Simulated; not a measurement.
# CrPbI: what a guessed cell relaxes into, part 3 of 4

Aim: relax a trial structure of CrPbI and see where it ends.

DFT PBE, scalar-relativistic, plane waves, PAW. Earlier steps stand in the parts before.

### Step 4. Final relaxation

The end of the coarse run is the new start.

input.yaml

```yaml
crystal:
  lattice:
    - [3.663765987, 0.0, 0.0]
    - [-1.8318829935, 3.1729144182, 0.0]
    - [0.0, 0.0, 30.82356904]
  atoms:
    - { symbol: Cr, position: [0.3333333333, 0.6666666667, 0.2685413907], spin: 4.24 }
    - { symbol: Pb, position: [0.3333333333, 0.6666666667, 0.3626872203] }
    - { symbol: I, position: [0.6666666667, 0.3333333333, 0.2099593379] }
  periodic: [true, true, false]
basis:
  ecutwfc: 420
kpoints:
  mp_grid: { grid: [12, 12, 1] }
hamiltonian:
  xc: pbe
scf:
  occupations: { method: gaussian, width: 0.1 }
output:
  forces: true
  stress: true
  eigenvalues: true
  populations: true
  write_density: true
  write_potential: true
  elf: true
  volumetric_format: npy
magnetization:
  spin_polarized: true
relax:
  adjacent_minimum: "off"
  f_tol: 0.01
  max_steps: 80
  cell: { stress_2d_tol: 0.02 }
```

Launch:

```sh
$ dft run input.yaml --threads 1 --pin off --max-ram 2560MiB --backend cpu --events-out ev --progress --plain --runs-dir out
```

Standard output:

```text
Warning: crystal.periodic: the lattice vector that does not repeat stood 0.000° off the slab's normal, 30.824 Å along it as the deck builds it. The run solves the slab on a vector along the normal, 33.215 Å long, with every atom where it was (on the deck's vector they left 26.12 Å outside them, and the widest stretch free of ions among them is 2.90 Å). A fractional position that the run reports is one of the run's cell, which starts as this one, and not of the deck's: it goes into a deck with that cell's vectors. The slab on that cell runs as it stands in a deck that lists each atom with its symbol and moment, types crystal.periodic and leaves out crystal.checkpoint, crystal.saddle_side, crystal.structure_sha256, crystal.space_group, crystal.setting, crystal.reduce_to_primitive, crystal.supercell, crystal.defects and each atom's wyckoff. Where those keys changed the vectors of the plane, lay the indices of each lattice_plane and lattice_line anew on these rows. Along the normal they count this vector already. An outside_sphere can name other atoms there (type this run's as sites). In the order of the run's atom list the slab is: crystal.lattice: [[3.663765987, 0.0, 0.0], [-1.8318829935, 3.1729144182, 0.0], [0.0, -0.0, 33.215236854978805]]; position: [0.3333333333, 0.6666666667, 0.24920502998304891]; position: [0.3333333333, 0.6666666667, 0.3365718758427885]; position: [0.6666666667, 0.3333333333, 0.1948411861583116];
Warning: RAYON_NUM_THREADS=1 ignored (pool sized by the plan → 1); use --threads N
crystal.periodic: the lattice vector that does not repeat stood 0.000° off the slab's normal, 30.824 Å along it as the deck builds it. The run solves the slab on a vector along the normal, 33.215 Å long, with every atom where it was (on the deck's vector they left 26.12 Å outside them, and the widest stretch free of ions among them is 2.90 Å). A fractional position that the run reports is one of the run's cell, which starts as this one, and not of the deck's: it goes into a deck with that cell's vectors. The slab on that cell runs as it stands in a deck that lists each atom with its symbol and moment, types crystal.periodic and leaves out crystal.checkpoint, crystal.saddle_side, crystal.structure_sha256, crystal.space_group, crystal.setting, crystal.reduce_to_primitive, crystal.supercell, crystal.defects and each atom's wyckoff. Where those keys changed the vectors of the plane, lay the indices of each lattice_plane and lattice_line anew on these rows. Along the normal they count this vector already. An outside_sphere can name other atoms there (type this run's as sites). In the order of the run's atom list the slab is: crystal.lattice: [[3.663765987, 0.0, 0.0], [-1.8318829935, 3.1729144182, 0.0], [0.0, -0.0, 33.215236854978805]]; position: [0.3333333333, 0.6666666667, 0.24920502998304891]; position: [0.3333333333, 0.6666666667, 0.3365718758427885]; position: [0.6666666667, 0.3333333333, 0.1948411861583116];
Engine: dft, x86_64-unknown-linux-gnu
Pseudopotentials: kind: paw
Pseudopotential: Cr, paw, valence charge 14, recommended cutoff 420 eV (normal), Cr.paw
Pseudopotential: Pb, paw, valence charge 14, recommended cutoff 420 eV (normal), Pb.paw
Pseudopotential: I, paw, valence charge 17, recommended cutoff 420 eV (normal), I.paw
Functional definition: PBE
  parameter kappa = 0.804
  parameter beta = 0.06672455060314922
  exchange = pbe_x(kappa = kappa, mu = beta*pi^2/3)
  correlation = pbe_c(beta = beta)
Crystal: 3 atoms, lattice volume = 386.121 Å³
Basis set: ecut = 420 eV, 7503 PW (Γ), exchange–correlation on 50×50×450 points (8 copies of the dense FFT grid, shifted against one another)
Bands: 30, of which v1, the nominal top of the filled ones, is band 23 counted from 1 (22 counted from 0)
Symmetry: 6 space group operations
Space group: P3m1 (ITA 156), of the structure as read, at distance tolerance 7.3e-5 Å
Magnetic group: BNS 156.49 (UNI 1279), of the structure as read, at distance tolerance 7.3e-5 Å
k-points: 19 of 144 (time reversal used)
Non-local potential: Cr, projectors of the file, l = 0: 3, l = 1: 2, l = 2: 3, l = 3: 1
Non-local potential: Pb, projectors of the file, l = 0: 2, l = 1: 2, l = 2: 2, l = 3: 2
Non-local potential: I, projectors of the file, l = 0: 2, l = 1: 2, l = 2: 2, l = 3: 2
PAW form: soft (Blöchl's): semilocal exchange-correlation on the pseudo side does not see the compensation charge
PAW one-centre angular grid: Cr, 590 points (default); XC on 64 Gauss nodes
PAW one-centre angular grid: Pb, 590 points (default); XC on 64 Gauss nodes
PAW one-centre angular grid: I, 590 points (default); XC on 64 Gauss nodes
Initial density: superposition of atomic densities (neutral atoms: chi_scale 0, normalization atom)
Starting moments: Σ|m| = 4.24 μB on 1 of 3 sites
Initial wavefunctions: pseudopotential atomic-orbital guess
Functional: x = pbe(κ = 0.804, μ = 0.2195149727645171), c = pbe(β = 0.06672455060314922)
SCF iter   1: F=—  HF=-22795.609811 eV  |F-HF|=—  |Δ(HF+E_count)|=         —  Δρ=9.13e-3 (↑9.13e-3 ↓8.08e-3)  dr2=1.74e0  dr2_m=1.88e-2  M=4.134 μB ∫|m|=4.275 μB  β_m=0.30  ethr=3.10e-3  ⟨swp⟩=16.3  Hψ=8504  notcnv=0
Mixer restart at iter 1: flushing history
preconditioner: auto → LDOS  [metal: Δε(μ)=0.048 eV  Ē_g=12.040 eV  σ=0.100 eV  W_gap=0.26  n_scr=20 (ndim 8)  ℏωp=9.8 eV  f_vac=0.724  D(μ)=2.37/eV (n_scr^D=10)]
spin=Collinear: LDOS preconditioning applied to the charge; magnetization (m = ρ↑ − ρ↓) channel mixes plain (no charge-response kernel on spin).
SCF iter   2: F=—  HF=-22795.497241 eV  |F-HF|=—  |Δ(HF+E_count)|=   1.13e-1  Δρ=6.50e-3 (↑4.20e-3 ↓6.50e-3)  dr2=7.45e-1  dr2_m=1.72e-2  M=4.175 μB ∫|m|=4.349 μB  β_m=0.52  ethr=3.10e-3  ⟨swp⟩=2.4  Hψ=1837  notcnv=0  defer=60
SCF iter   3: F=—  HF=-22795.498695 eV  |F-HF|=—  |Δ(HF+E_count)|=   1.45e-3  Δρ=2.82e-3 (↑2.15e-3 ↓2.82e-3)  dr2=1.77e-2  dr2_m=1.96e-2  M=4.293 μB ∫|m|=4.468 μB  β_m=0.68  ethr=1.66e-3  ⟨swp⟩=2.9  Hψ=1817  notcnv=0  defer=60
SCF iter   4: F=—  HF=-22795.524331 eV  |F-HF|=—  |Δ(HF+E_count)|=         —  Δρ=2.19e-3 (↑2.19e-3 ↓7.73e-4)  dr2=5.08e-2  dr2_m=6.86e-3  M=4.402 μB ∫|m|=4.542 μB  β_m=0.68  ethr=3.94e-5  ⟨swp⟩=3.3  Hψ=2661  notcnv=0  defer=59
SCF iter   5: F=—  HF=-22795.520771 eV  |F-HF|=—  |Δ(HF+E_count)|=   3.56e-3  Δρ=2.04e-4 (↑2.00e-4 ↓2.04e-4)  dr2=1.14e-3  dr2_m=5.80e-5  M=4.346 μB ∫|m|=4.506 μB  β_m=0.72  ethr=3.94e-5  ⟨swp⟩=2.3  Hψ=1671  notcnv=0  defer=59
SCF iter   6: F=—  HF=-22795.521010 eV  |F-HF|=—  |Δ(HF+E_count)|=   2.39e-4  Δρ=6.37e-5 (↑6.37e-5 ↓5.62e-5)  dr2=3.11e-4  dr2_m=3.35e-6  M=4.344 μB ∫|m|=4.508 μB  β_m=0.73  ethr=2.54e-6  ⟨swp⟩=2.9  Hψ=1983  notcnv=0  defer=59
SCF iter   7: F=—  HF=-22795.521018 eV  |F-HF|=—  |Δ(HF+E_count)|=   7.39e-6  Δρ=4.33e-5 (↑4.33e-5 ↓3.23e-5)  dr2=3.57e-5  dr2_m=2.47e-6  M=4.337 μB ∫|m|=4.506 μB  β_m=0.66  ethr=6.91e-7  ⟨swp⟩=2.9  Hψ=2117  notcnv=0  defer=59
SCF iter   8: F=—  HF=-22795.521021 eV  |F-HF|=—  |Δ(HF+E_count)|=   3.28e-6  Δρ=1.69e-5 (↑1.69e-5 ↓1.10e-5)  dr2=7.26e-6  dr2_m=4.76e-7  M=4.337 μB ∫|m|=4.506 μB  β_m=0.79  ethr=7.93e-8  ⟨swp⟩=3.4  Hψ=2233  notcnv=0  defer=59
SCF iter   9: F=—  HF=-22795.521022 eV  |F-HF|=—  |Δ(HF+E_count)|=   5.19e-7  Δρ=3.00e-6 (↑2.78e-6 ↓3.00e-6)  dr2=4.00e-7  dr2_m=1.34e-8  M=4.337 μB ∫|m|=4.506 μB  β_m=0.87  ethr=1.61e-8  ⟨swp⟩=1.7  Hψ=1318  notcnv=0  defer=59
SCF iter  10: F=—  HF=-22795.521022 eV  |F-HF|=—  |Δ(HF+E_count)|=   7.90e-8  Δρ=2.02e-6 (↑2.02e-6 ↓1.52e-6)  dr2=1.40e-7  dr2_m=1.76e-9  M=4.337 μB ∫|m|=4.506 μB  β_m=0.77  ethr=8.89e-10  ⟨swp⟩=3.5  Hψ=2171  notcnv=0  defer=59
SCF iter  11: F=-22795.521022 eV  HF=-22795.521022 eV  |F-HF|=4.79e-9  |Δ(HF+E_count)|=   1.20e-8  Δρ=7.99e-7 (↑7.99e-7 ↓2.97e-7)  dr2=7.55e-9  dr2_m=5.27e-10  M=4.337 μB ∫|m|=4.506 μB  ethr=2.22e-10  ⟨swp⟩=23.5  Hψ=10301  notcnv=0
SCF 1 converged in 11 iterations: F = -22795.521022 eV  dr2 = 7.55e-9
relax step   1: F+E_penalty+E_count = -22795.52102174 eV  Δ(F+E_penalty+E_count) = +0.000e0 eV  max|allowed force component| = 3.796e-2 eV/Å  Δτ_max = 0.0000 Å  P = +0.007 N/m  Ω = 386.121 Å³  fix = [c, alpha, beta]  reactions: c +0.000 N/m  (11 SCF iters, dr2 threshold 1.00e-7 eV, accepted)
[... 17 lines left out ...]
relax step   2: F+E_penalty+E_count = -22795.52134968 eV  Δ(F+E_penalty+E_count) = -3.279e-4 eV  max|allowed force component| = 2.334e-2 eV/Å  Δτ_max = 0.0088 Å  P = +0.041 N/m  Ω = 386.502 Å³  energy of the carried Pulay correction = -1.348e-5 eV  fix = [c, alpha, beta]  reactions: c +0.000 N/m  (8 SCF iters, dr2 threshold 9.01e-8 eV, accepted)
[... 12 lines left out ...]
relax step   3: F+E_penalty+E_count = -22795.52140440 eV  Δ(F+E_penalty+E_count) = -5.472e-5 eV  max|allowed force component| = 6.429e-4 eV/Å  Δτ_max = 0.0040 Å  P = +0.011 N/m  Ω = 386.823 Å³  energy of the carried Pulay correction = -2.482e-5 eV  fix = [c, alpha, beta]  reactions: c +0.000 N/m  (6 SCF iters, dr2 threshold 3.40e-8 eV, accepted)
[... 19 lines left out ...]
relax step   4: F+E_penalty+E_count = -22795.52142802 eV  Δ(F+E_penalty+E_count) = -2.362e-5 eV  max|allowed force component| = 6.414e-4 eV/Å  Δτ_max = 0.0000 Å  P = +0.011 N/m  Ω = 386.823 Å³  fix = [c, alpha, beta]  reactions: c +0.000 N/m  stress off target by 1.11e-2 N/m on what of the cell is left free  SCF on the basis re-selected at this cell (its energy is not comparable with the rows above)  (12 SCF iters)
basis re-selected at this cell: Δ(F+E_penalty+E_count) = -2.362e-5 eV, ΔP = +0.000 N/m vs the last step (what re-selecting the basis moved, of the pressure what is left beyond the Pulay correction that the steps carried, after the strain that the cell walked since its last selection, with what the two solves' SCF thresholds leave and, on support functions, any second-order correction that the steps lacked; it is no measure of the basis error at this ecutwfc). This SCF's stress stands 1.11e-2 N/m from its target on what of the cell is left free (relax.cell.stress_2d_tol is 2.00e-2 N/m) and its largest allowed force component is 6.41e-4 eV/Å (relax.f_tol is 1.00e-2 eV/Å): within both
WARN: The output density's exchange-correlation potential varies sharply where the density is thin. Do not read a vacuum level from v_tot or v_xc, or from such a field of the output density. On a cell that repeats whose density bears no net charge and no dipole along the vacuum's axis use v_es (v_loc + v_h of the components); under efield.dipole_correction with no amplitude use v_es + v_field, which holds any external_charges[].barrier, or the levels of the report's work_function block, which leave it out; under a non-zero efield.amplitude the vacuum is tilted and has no level; on a cell that repeats and bears such a dipole with no correction it is tilted too, and efield.dipole_correction with no amplitude gives each side of its ramp a level where efield: is served; in a cell that repeats whose density bears a net charge (total_charge, or a fill off its count) it is curved and has none; of a slab under crystal.periodic whose density bears no net charge use v_es, which has a level on each side, short of where the two are joined; of another it falls or rises all the way out and has none; of a slab beside external_charges read slab_vacuum_level instead, which it has where they leave it neutral. The grid or the basis barely resolves most such structure, and the values can differ between equally converged runs; as a rule a tighter scf.convergence.dr2_threshold does not remove it. Where the density itself ripples (under the LDA too) a higher basis.ecutwfc lessens it. The files hold the spikes' plane waves up to the density's cutoff. Files: v_tot_of_output_density and the like, and their columns of v_z.tsv (output.write_potential); v_xc_of_output_density and the like, and their columns of v_comp_z.tsv (output.write_potential_components). Measured: with its Gaussian average of σ = 0.25 Å subtracted twice, the exchange-correlation potential is over 0.1 eV at 110 of the grid points where the equally averaged density (valence and model cores) is under 1e-3 e/Å³, and 0.229 eV at the most among them, at an averaged density of 9.5e-10 e/Å³. See output.write_potential in the manual, Limitations
SCF converged after 12 iterations
an eigenvalue changed by more than its tolerance at an iteration that met the thresholds in force, so the SCF went on 1 time: the last check found none over its tolerance
Magnetization: 4.3297 μB (24.6648 up, 20.3352 down)
Absolute magnetization: 4.5051 μB (∫|ρ↑−ρ↓|, with the PAW one-centre terms)
Spin contamination: 0.1780 ħ² per cell (⟨S²⟩ above its minimum at these occupations)
Per-site moments (μB) at R_I (Å): [(3.808430622917641, 1.1456346551264878), (-0.0015862335009808517, 1.190897330704733), (-0.023666047636727715, 1.1456346551264878)]
Free energy (F): -22795.521428 eV
Harris-Foulkes:  -22795.521428 eV  (|F-HF|=3.64e-12)
Internal energy: -22795.506703 eV  (E = F + TS)
E sigma→0 (E₀):  -22795.514066 eV
Entropy (-TS):   -0.014725 eV (-4.908 meV/atom)
Fermi energy:    -4.144159 eV
--- Per-component energies (eV) ---
  E_band       = -1281.971985
  E_kinetic    = 818.366501
  E_local      = -99578.834226  (includes V_loc(G=0)·N_el)
  E_nonlocal   = 345.999339
  E_hartree    = 49283.309778
  E_xc         = -484.103179
  E_vxc        = -433.268810  (∫ρ·V_xc dr)
  E_paw        = -16423.789307  (= ΣΔE_a)
  E_vpaw       = -1000.854675  (= ΣTr[D̂ρ^β])
  E_aug_tail   = 0.000401  (compensation charges beyond the density's cutoff)
  E_ewald      = 43243.543989
  E_smearing   = -0.014725  (= −TS)
  E_closure    = -0.000000  (closes the sum)
  Σ components = -22795.521428   (vs F -22795.521428, Δ=0.00e0)
--- Forces (eV/Å), atoms counted from 1 ---
  atom   1  Cr     0.00000000     0.00000000    -0.00008279
  atom   2  Pb     0.00000000     0.00000000     0.00064145
  atom   3  I     -0.00000000     0.00000000    -0.00055847
  max |Σ_I F_I| component: 1.94e-7 eV/Å
--- 2D stress c σ (N/m, compression-positive) ---
        0.011106       0.000000      -0.000000
        0.000000       0.011106       0.000000
       -0.000000       0.000000       0.000000
  P = ½ c Tr σ = 0.0111 N/m
--- Band table (eV; the first three rows and the last of 38) ---
  k-point 0 ↑: bands = ["-76.8201", "-49.9917", "-49.9851", "-49.9851", "-49.9595", "-49.9595", "-48.2416", "-48.2086", "-48.2086", "-20.9763", "-20.9272", "-20.9272", "-20.8287", "-20.8287", "-18.5865", "-13.5952", "-9.6036", "-6.5554", "-6.5554", "-6.3489", "-5.7292", "-5.4976", "-5.4976", "-3.8967", "-3.8967", "-2.0922", "-0.6056 (-0.6093°)", "0.0061", "0.5941", "0.8715"]
[... 3 lines left out ...]
  ° read free of the cell's end (the report's vacuum.weakly_bound_levels)
--- Relaxed structure (3 steps of the walk, 3 accepted, 1 SCFs on fresh bases) ---
  F+E_penalty+E_count = -22795.52142802 eV   max|allowed force component| = 6.414e-4 eV/Å   (the final SCF, on the basis selected at the relaxed cell)
  cell:  # Å, volume = 386.8228 Å³
    - [3.667094163520306, 0.0, 2.5642875968236283e-82]
    - [-1.833547081760153, 3.1757967036782313, -2.4370321174183192e-82]
    - [2.3247505489119473e-81, -1.2089796319885605e-81, 33.215236854978805]
  atoms:
    - { symbol: Cr, position: [0.3333333333333333, 0.6666666666666666, 0.24927161064125508] }
    - { symbol: Pb, position: [0.3333333333333333, 0.6666666666666666, 0.33619026922606426] }
    - { symbol: I, position: [0.6666666666666666, 0.3333333333333333, 0.19515621211682968] }
--- Löwdin populations: 3 sites ---
  site symbol       q [e]    m [muB]
     0     Cr     13.5071     4.3106
     1     Pb     14.0992    -0.0622
     2      I     17.1983     0.0127
  spilling = 0.004341 (of n_electrons = 45.000000)
```

It took 4.9 min on 1 thread of Intel Xeon at 2.70GHz, shared host; peak memory 0.84 GiB.

Relaxation path:

```csv
step,energy from step 1 (eV/cell),largest force component (eV/Å),area (Å²)
1,0.0000,0.0380,11.625
2,-0.0003,0.0233,11.636
3,-0.0004,0.0006,11.646
4,-0.0004,0.0006,11.646
```

Step 1 is the start. The plane-wave basis is chosen anew at step 4, where the geometry repeats and the energy can jump. The program itself set the box along c to 33.2 Å, to cut off the images.

```csv
,before,after
a (Å),3.664,3.667
b (Å),3.664,3.667
γ (°),120.0,120.0
area (Å²/atom),3.87,3.88
thickness between outermost nuclei (Å),4.71,4.68
shortest distance (Å),2.781,2.777
layer group,p3m1 (No. 69),p3m1 (No. 69)
```

Site by site:

```csv
atom,moment in the atom's sphere (μB),Löwdin electrons
Cr1,3.81,13.51
Pb2,0.00,14.10
I3,-0.02,17.20
```

The Löwdin counts miss 0.20 of the 45 electrons, which the atomic orbitals do not span, so they are no charges.

Density in a lattice plane of the grid's cell (edges 3.67 and 33.22 Å, at 0.667 of the third edge), which holds Cr and Pb.

Values in e/Å³, 12 rows by 6 columns:
```
 0.00  0.00  0.00  0.00  0.00  0.00
 0.00  0.00  0.00  0.00  0.00  0.00
 0.00  0.00  0.00  0.00  0.00  0.00
 0.00  0.00  0.00  0.00  0.00  0.00
 0.00  0.00  0.00  0.00  0.00  0.00
 0.00  0.00  0.00  0.00  0.00  0.00
 0.00  0.00  0.00  0.00  0.00  0.00
 0.28  3.02  9.17  3.09  0.30  0.09
 0.14  3.65 20.27  3.88  0.15  0.08
 0.12  0.05  0.03  0.05  0.12  0.18
 0.00  0.00  0.00  0.00  0.00  0.00
 0.00  0.00  0.00  0.00  0.00  0.00
```
Columns run along the first of these edges and rows up along the second, over one cell in 6 and 12 even steps from the bottom left corner. Atoms in the plane (fractional): Cr at (0.33, 0.25), Pb at (0.33, 0.34).

ELF in the same plane.

Ten even steps from '0' (0.00) to '9' (0.94):
```
000000
000000
000000
000000
000000
000000
000000
000000
000000
000000
000000
123210
331332
344431
169612
731377
300035
000000
000000
000000
```
Columns run along the first of these edges and rows up along the second, over one cell in 6 and 20 even steps from the bottom left corner. Atoms in the plane (fractional): Cr at (0.33, 0.25), Pb at (0.33, 0.34).

Both are smooth fields of the valence electrons: close to the nuclei they are not physical.

Spin density (up less down) in a lattice plane of the grid's cell (edges 3.67 and 33.22 Å, at 0.667 of the third edge), which holds Cr and Pb.

Values in e/Å³, 12 rows by 6 columns:
```
0.00 0.00 0.00 0.00 0.00 0.00
0.00 0.00 0.00 0.00 0.00 0.00
0.00 0.00 0.00 0.00 0.00 0.00
0.00 0.00 0.00 0.00 0.00 0.00
0.00 0.00 0.00 0.00 0.00 0.00
0.00 0.00 0.00 0.00 0.00 0.00
0.00 0.00 0.00 0.00 0.00 0.00
0.00 0.00 0.00 0.00 0.00 0.00
0.08 1.08 5.19 1.12 0.09 0.03
0.00 0.00 0.00 0.00 0.00 0.00
0.00 0.00 0.00 0.00 0.00 0.00
0.00 0.00 0.00 0.00 0.00 0.00
```
Columns run along the first of these edges and rows up along the second, over one cell in 6 and 12 even steps from the bottom left corner. Atoms in the plane (fractional): Cr at (0.33, 0.25), Pb at (0.33, 0.34).

Outside the cores ELF peaks at 0.80 beside I, off the lines to its neighbours, 1.3 Å from I; 0.71 on the I–Cr line, 1.2 Å from I; 0.50 beside Pb, off the lines to its neighbours, 1.6 Å from Pb.

(Continued in part 4 of 4.)
